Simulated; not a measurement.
# C₇H₁₀: single points with varied inputs

How do the results and run time of C₇H₁₀ respond when the settings are drawn wide?

The runs use an electronic-structure code, Gaussian basis; the settings change from run to run.

## Step 1: The molecule

The structure was relaxed beforehand with PBE0-D4 in a triple-zeta def2 set.

17 atoms, charge 0, spin multiplicity 1.

Atoms are counted from 1 here; the program's logs count them from 0.

Bond lengths: C1–C2 1.330 Å, C1–H8 1.083 Å, C1–H9 1.084 Å, C2–C3 1.470 Å, C2–H10 1.087 Å, C3–C4 1.464 Å, C3–C6 1.346 Å, C4–C5 1.331 Å, C4–H11 1.088 Å, C5–H12 1.083 Å, C5–H13 1.083 Å, C6–C7 1.486 Å, C6–H14 1.088 Å, C7–H15 1.089 Å, C7–H16 1.096 Å, C7–H17 1.095 Å. Angles: C2–C1–H8 122.1°, C2–C1–H9 120.7°, H8–C1–H9 117.2°, C1–C2–C3 126.2°, C1–C2–H10 117.8°, C3–C2–H10 115.9°, C2–C3–C4 121.2°, C2–C3–C6 121.1°, C4–C3–C6 117.7°, C3–C4–C5 127.9°, C3–C4–H11 114.0°, C5–C4–H11 118.0°, C4–C5–H12 120.4°, C4–C5–H13 122.4°, H12–C5–H13 117.2°, C3–C6–C7 127.6°, C3–C6–H14 116.9°, C7–C6–H14 115.5° and more.

## Step 2: B2PLYP/6-31++G**

This run has unrestricted orbitals.

in.yaml

```yaml
crystal:
  periodic: [false, false, false]
  atoms:
    - {symbol: C, position_ang: [2.217273, -0.069184, -0.124340]}
    - {symbol: C, position_ang: [1.051034, 0.511721, 0.141418]}
    - {symbol: C, position_ang: [-0.280434, -0.067407, -0.088152]}
    - {symbol: C, position_ang: [-0.559035, -0.879554, -1.274287]}
    - {symbol: C, position_ang: [0.189176, -1.013764, -2.367357]}
    - {symbol: C, position_ang: [-1.291379, 0.149748, 0.773500]}
    - {symbol: C, position_ang: [-1.255290, 0.933617, 2.035073]}
    - {symbol: H, position_ang: [2.281912, -1.062768, -0.551602]}
    - {symbol: H, position_ang: [3.150137, 0.432531, 0.104359]}
    - {symbol: H, position_ang: [1.068006, 1.498517, 0.595965]}
    - {symbol: H, position_ang: [-1.518816, -1.391287, -1.245467]}
    - {symbol: H, position_ang: [-0.154093, -1.622683, -3.194952]}
    - {symbol: H, position_ang: [1.142776, -0.514128, -2.481937]}
    - {symbol: H, position_ang: [-2.248531, -0.309890, 0.535525]}
    - {symbol: H, position_ang: [-0.279917, 1.374129, 2.237565]}
    - {symbol: H, position_ang: [-1.511876, 0.294896, 2.887381]}
    - {symbol: H, position_ang: [-2.000933, 1.735516, 2.017309]}
basis:
  gaussian: {orbitals: "6-31++G**"}
magnetization: {spin_polarized: true, initial_magnetization: 0}
hamiltonian: {xc: {name: B2PLYP}}
```

Command:

```
> dft run in.yaml --threads 2 --pin off --events-out ev --progress --plain --max-ram 22528MiB --backend cpu
```

The program printed:

```text
Functional definition: B2PLYP
  name "B2PLYP"
  cite "Grimme, J. Chem. Phys. 124, 034108 (2006) doi:10.1063/1.2148954"
  cite "Becke, Phys. Rev. A 38, 3098 (1988) doi:10.1103/PhysRevA.38.3098"
  cite "Lee, Yang & Parr, Phys. Rev. B 37, 785 (1988) doi:10.1103/PhysRevB.37.785"
  parameter a = 0.53
  parameter c = 0.27
  exchange = (1 - a)*b88_x + a*exact_x
  correlation = (1 - c)*lyp_c + c*(mp2_os + mp2_ss)
1752 factors; integrals over basis functions are off by at most 1.1e-3 eV
mean field evaluation 1: about -7394.1175 eV, gradient 4.3e1 eV
mean field evaluation 2: about -7394.2513 eV, gradient 4.3e1 eV
mean field evaluation 4: about -7403.8109 eV, gradient 4.6e0 eV
mean field evaluation 8: about -7403.9240 eV, gradient 2.5e-1 eV
mean field evaluation 16: about -7403.9244 eV, gradient 7.0e-5 eV
mean field -7403.92436106 eV, -272.0892017087 hartree, gradient 1.7e-6 eV, S^2 0.000000; 2 other end points of the search recorded, 0 dependent functions left out
7 core orbitals not correlated: weight in the atoms' cores, before any rotation towards them, 1.000 or more for the frozen orbitals, at most 0.000 for the correlated occupied ones
reference -7403.92462868 eV, -272.0892115435 hartree; 19, 19 occupied and 167, 167 virtual orbitals, 1752 factors
second order -32.22506520 eV of doubles, -0.00000000 eV of singles
Total energy: -7412.62539628 eV, -272.4089588554 hartree
```

Run time: 24 s. Hardware: 2 threads of AMD EPYC 7R13, shared host; peak memory 0.83 GiB.

⟨S²⟩ 0.000.

## Step 3: PBE/def2-mTZVP

Options: atoms shaken by 0.08 Å, D3(BJ) dispersion.

in.yaml

```yaml
crystal:
  periodic: [false, false, false]
  atoms:
    - {symbol: C, position_ang: [2.297232, -0.180683, -0.008091]}
    - {symbol: C, position_ang: [1.037536, 0.411396, 0.135504]}
    - {symbol: C, position_ang: [-0.408388, -0.081421, 0.022594]}
    - {symbol: C, position_ang: [-0.666963, -1.002098, -1.238920]}
    - {symbol: C, position_ang: [0.121750, -1.053378, -2.318793]}
    - {symbol: C, position_ang: [-1.337949, 0.113308, 0.869865]}
    - {symbol: C, position_ang: [-1.374795, 0.955872, 1.969492]}
    - {symbol: H, position_ang: [2.387374, -0.987690, -0.561566]}
    - {symbol: H, position_ang: [3.194919, 0.553608, 0.216854]}
    - {symbol: H, position_ang: [1.055209, 1.443426, 0.493770]}
    - {symbol: H, position_ang: [-1.553309, -1.396269, -1.292210]}
    - {symbol: H, position_ang: [-0.173757, -1.617256, -3.274247]}
    - {symbol: H, position_ang: [1.172946, -0.473024, -2.426617]}
    - {symbol: H, position_ang: [-2.260042, -0.275610, 0.498984]}
    - {symbol: H, position_ang: [-0.222806, 1.562071, 2.231765]}
    - {symbol: H, position_ang: [-1.472739, 0.342148, 2.873133]}
    - {symbol: H, position_ang: [-1.875737, 1.679097, 2.026964]}
basis:
  gaussian: {orbitals: def2-mTZVP}
hamiltonian: {xc: {name: PBE}, dispersion: d3bj}
output: {forces: true}
```

Launched as before.

The program printed, cut to the lines that bear on the results:

```text
Functional definition: PBE
  name "PBE"
  cite "Perdew, Burke & Ernzerhof, Phys. Rev. Lett. 77, 3865 (1996) doi:10.1103/PhysRevLett.77.3865"
  parent pbe
[...]
1728 factors; their error is unknown
[...]
mean field -7408.41930365 eV, -272.2543878022 hartree, gradient 3.6e-5 eV, S^2 0.000000; 0 other end points of the search recorded, 0 dependent functions left out
[...]
reference -7408.41935658 eV, -272.2543897472 hartree; 26, 26 occupied and 137, 137 virtual orbitals, 1728 factors
Total energy: -7408.82965125 eV, -272.2694677985 hartree
Atom 0 at     2.297232    -0.180683    -0.008091 Å, force    -1.975650     6.931976     2.388285 eV/Å
Atom 1 at     1.037536     0.411396     0.135504 Å, force     0.729398    -0.401680     0.663434 eV/Å
Atom 2 at    -0.408388    -0.081421     0.022594 Å, force     5.967766    -2.983208    -5.532570 eV/Å
[...]
Atom 7 at     2.387374    -0.987690    -0.561566 Å, force     0.938601    -4.459113    -2.157277 eV/Å
Atom 8 at     3.194919     0.553608     0.216854 Å, force    -1.537819    -1.774513    -0.523764 eV/Å
Atom 9 at     1.055209     1.443426     0.493770 Å, force     0.131137     0.064911     0.308272 eV/Å
Atom 10 at    -1.553309    -1.396269    -1.292210 Å, force    -5.253547    -2.582685    -0.068167 eV/Å
Atom 11 at    -0.173757    -1.617256    -3.274247 Å, force     0.287816     0.648562     1.409466 eV/Å
Atom 12 at     1.172946    -0.473024    -2.426617 Å, force    -2.418562    -1.306263     0.428783 eV/Å
Atom 13 at    -2.260042    -0.275610     0.498984 Å, force    -1.338426    -0.550921     0.230209 eV/Å
Atom 14 at    -0.222806     1.562071     2.231765 Å, force    -2.685695    -1.907842    -0.866401 eV/Å
Atom 15 at    -1.472739     0.342148     2.873133 Å, force    -0.293521     0.120788     0.468131 eV/Å
Atom 16 at    -1.875737     1.679097     2.026964 Å, force    -8.519119    10.449957     0.357471 eV/Å
Dipole moment:    -0.171417     0.112204     0.050967 e Å
```

Wall time 2.9 s (2 threads of AMD EPYC 7R13, shared host).

Largest force 14.005 eV/Å, dipole 1.01 D.

## Step 4: CAM-B3LYP/aug-pcseg-2

in.yaml

```yaml
crystal:
  periodic: [false, false, false]
  atoms:
    - {symbol: C, position_ang: [2.217273, -0.069184, -0.124340]}
    - {symbol: C, position_ang: [1.051034, 0.511721, 0.141418]}
    - {symbol: C, position_ang: [-0.280434, -0.067407, -0.088152]}
    - {symbol: C, position_ang: [-0.559035, -0.879554, -1.274287]}
    - {symbol: C, position_ang: [0.189176, -1.013764, -2.367357]}
    - {symbol: C, position_ang: [-1.291379, 0.149748, 0.773500]}
    - {symbol: C, position_ang: [-1.255290, 0.933617, 2.035073]}
    - {symbol: H, position_ang: [2.281912, -1.062768, -0.551602]}
    - {symbol: H, position_ang: [3.150137, 0.432531, 0.104359]}
    - {symbol: H, position_ang: [1.068006, 1.498517, 0.595965]}
    - {symbol: H, position_ang: [-1.518816, -1.391287, -1.245467]}
    - {symbol: H, position_ang: [-0.154093, -1.622683, -3.194952]}
    - {symbol: H, position_ang: [1.142776, -0.514128, -2.481937]}
    - {symbol: H, position_ang: [-2.248531, -0.309890, 0.535525]}
    - {symbol: H, position_ang: [-0.279917, 1.374129, 2.237565]}
    - {symbol: H, position_ang: [-1.511876, 0.294896, 2.887381]}
    - {symbol: H, position_ang: [-2.000933, 1.735516, 2.017309]}
basis:
  gaussian: {orbitals: aug-pcseg-2}
hamiltonian: {xc: {name: CAM-B3LYP}}
output: {forces: true}
```

Command:

```
> dft run in.yaml --threads 2 --pin off --events-out ev --progress --plain --max-ram 22528MiB --backend cuda --devices 0, --max-vram 18GiB
```

The program printed, cut to the lines that bear on the results:

```text
Functional definition: CAM-B3LYP
  name "CAM-B3LYP"
  cite "Yanai, Tew & Handy, Chem. Phys. Lett. 393, 51 (2004) doi:10.1016/j.cplett.2004.06.011"
  cite "Iikura, Tsuneda, Yanai & Hirao, J. Chem. Phys. 115, 3540 (2001) doi:10.1063/1.1383587"
  cite "Becke, Phys. Rev. A 38, 3098 (1988) doi:10.1103/PhysRevA.38.3098"
  cite "Lee, Yang & Parr, Phys. Rev. B 37, 785 (1988) doi:10.1103/PhysRevB.37.785"
  cite "Vosko, Wilk & Nusair, Can. J. Phys. 58, 1200 (1980) doi:10.1139/p80-159"
[...]
  # Exact exchange under (alpha + beta erf(omega r))/r, Becke's under what is left of 1/r.
[...]
2030 factors; their error is unknown
1008 factors; integrals over basis functions are off by at most 2.9e-5 eV
[...]
mean field -7418.93541133 eV, -272.6408476312 hartree, gradient 6.0e-5 eV, S^2 0.000000; 0 other end points of the search recorded, 1 dependent functions left out
[...]
Atom 7 at     2.281912    -1.062768    -0.551602 Å, force     0.003083     0.119702     0.046022 eV/Å
Atom 8 at     3.150137     0.432531     0.104359 Å, force    -0.091842    -0.050021    -0.021253 eV/Å
Atom 9 at     1.068006     1.498517     0.595965 Å, force     0.011553    -0.113130    -0.061616 eV/Å
Atom 10 at    -1.518816    -1.391287    -1.245467 Å, force     0.113190     0.044943    -0.017341 eV/Å
Atom 11 at    -0.154093    -1.622683    -3.194952 Å, force     0.032531     0.060661     0.081906 eV/Å
Atom 12 at     1.142776    -0.514128    -2.481937 Å, force    -0.116101    -0.072380     0.003308 eV/Å
Atom 13 at    -2.248531    -0.309890     0.535525 Å, force     0.099662     0.054461     0.036183 eV/Å
Atom 14 at    -0.279917     1.374129     2.237565 Å, force    -0.110218    -0.038423    -0.009792 eV/Å
Atom 15 at    -1.511876     0.294896     2.887381 Å, force     0.031116     0.065414    -0.081967 eV/Å
Atom 16 at    -2.000933     1.735516     2.017309 Å, force     0.078604    -0.073071     0.000195 eV/Å
Dipole moment:    -0.067857     0.059709     0.137917 e Å
```

Wall time 5.5 s (1 × H100 (card shared with other runs) with 2 threads of AMD EPYC 7R13, shared host); peak host memory 1.3 GiB.

Largest force 0.493 eV/Å, dipole 0.79 D.

## Step 5: revPBE/def2-SVPD

Edit in.yaml of step 4 so:

```diff
@@ -21,4 +21,3 @@
 basis:
-  gaussian: {orbitals: aug-pcseg-2}
-hamiltonian: {xc: {name: CAM-B3LYP}}
-output: {forces: true}
+  gaussian: {orbitals: def2-SVPD}
+hamiltonian: {xc: {name: revPBE}}
```

Command:

```
> dft run in.yaml --threads 2 --pin off --events-out ev --progress --plain --max-ram 22528MiB --backend cpu
```

The program printed:

```text
Functional definition: revPBE
  name "revPBE"
  cite "Zhang & Yang, Phys. Rev. Lett. 80, 890 (1998) doi:10.1103/PhysRevLett.80.890"
  cite "Perdew, Burke & Ernzerhof, Phys. Rev. Lett. 77, 3865 (1996) doi:10.1103/PhysRevLett.77.3865"
  parameter kappa = 1.245
  parameter beta = 0.06672455060314922
  exchange = pbe_x(kappa = kappa, mu = beta*pi^2/3)
  correlation = pbe_c(beta = beta)
1823 factors; their error is unknown
mean field evaluation 1: about -7398.9405 eV, gradient 7.3e1 eV
mean field evaluation 2: about -7383.6745 eV, gradient 1.0e2 eV
mean field evaluation 4: about -7413.0481 eV, gradient 1.4e1 eV
mean field evaluation 8: about -7413.5176 eV, gradient 1.7e-1 eV
mean field evaluation 16: about -7413.3937 eV, gradient 1.5e-3 eV
mean field -7413.39369299 eV, -272.4371932386 hartree, gradient 3.0e-5 eV, S^2 0.000000; 0 other end points of the search recorded, 0 dependent functions left out
reference -7413.39376082 eV, -272.4371957315 hartree; 26, 26 occupied and 194, 194 virtual orbitals, 1823 factors
Total energy: -7413.39376082 eV, -272.4371957315 hartree
```

Run time: 4.1 s. Hardware: 2 threads of AMD EPYC 7R13, shared host.

## Step 6: revPBE0/cc-pVTZ

Set apart from the defaults: charge -1, multiplicity 2, the search for lower states set to light.

Edit in.yaml of step 5 so:

```diff
@@ -21,3 +21,7 @@
 basis:
-  gaussian: {orbitals: def2-SVPD}
-hamiltonian: {xc: {name: revPBE}}
+  gaussian: {orbitals: cc-pVTZ}
+total_charge: -1
+magnetization: {spin_polarized: true, initial_magnetization: 1}
+hamiltonian: {xc: {name: revPBE0}}
+scf: {lower_state_search: light}
+output: {forces: true}
```

Command:

```
> dft run in.yaml --threads 2 --pin off --events-out ev --progress --plain --max-ram 22528MiB --backend cuda --devices 0, --max-vram 18GiB
```

The program printed, cut to the lines that bear on the results:

```text
Functional definition: revPBE0
  name "revPBE0"
  cite "Zhang & Yang, Phys. Rev. Lett. 80, 890 (1998) doi:10.1103/PhysRevLett.80.890"
  cite "Adamo & Barone, J. Chem. Phys. 110, 6158 (1999) doi:10.1063/1.478522"
  cite "Perdew, Burke & Ernzerhof, Phys. Rev. Lett. 77, 3865 (1996) doi:10.1103/PhysRevLett.77.3865"
[...]
1811 factors; their error is unknown
[...]
mean field -7418.89403035 eV, -272.6393269084 hartree, gradient 2.8e-5 eV, S^2 0.760407; 2 other end points of the search recorded, 0 dependent functions left out
[...]
reference -7418.89408105 eV, -272.6393287717 hartree; 27, 26 occupied and 323, 324 virtual orbitals, 1811 factors
Total energy: -7418.89408105 eV, -272.6393287717 hartree
Atom 0 at     2.217273    -0.069184    -0.124340 Å, force     1.638830    -0.458550    -0.298068 eV/Å
[...]
Atom 7 at     2.281912    -1.062768    -0.551602 Å, force     0.038194     0.002947     0.010305 eV/Å
Atom 8 at     3.150137     0.432531     0.104359 Å, force     0.151165     0.047615    -0.048944 eV/Å
Atom 9 at     1.068006     1.498517     0.595965 Å, force     0.024036     0.085698     0.252002 eV/Å
Atom 10 at    -1.518816    -1.391287    -1.245467 Å, force    -0.171319     0.005306    -0.019805 eV/Å
Atom 11 at    -0.154093    -1.622683    -3.194952 Å, force    -0.023723    -0.034525    -0.147637 eV/Å
Atom 12 at     1.142776    -0.514128    -2.481937 Å, force     0.022088    -0.041569    -0.017568 eV/Å
Atom 13 at    -2.248531    -0.309890     0.535525 Å, force    -0.142300     0.081028     0.043856 eV/Å
Atom 14 at    -0.279917     1.374129     2.237565 Å, force     0.065520     0.042786     0.030428 eV/Å
Atom 15 at    -1.511876     0.294896     2.887381 Å, force    -0.065083    -0.017922     0.491705 eV/Å
Atom 16 at    -2.000933     1.735516     2.017309 Å, force    -0.033779     0.316602     0.206448 eV/Å
Dipole moment:    -0.100648     0.128265     0.228360 e Å
```

Wall time 4.3 s (1 × H100 (card shared with other runs) with 2 threads of AMD EPYC 7R13, shared host); peak host memory 0.93 GiB.

Largest force 3.166 eV/Å, ⟨S²⟩ 0.760.

(Part 1 of 2 ends here.)
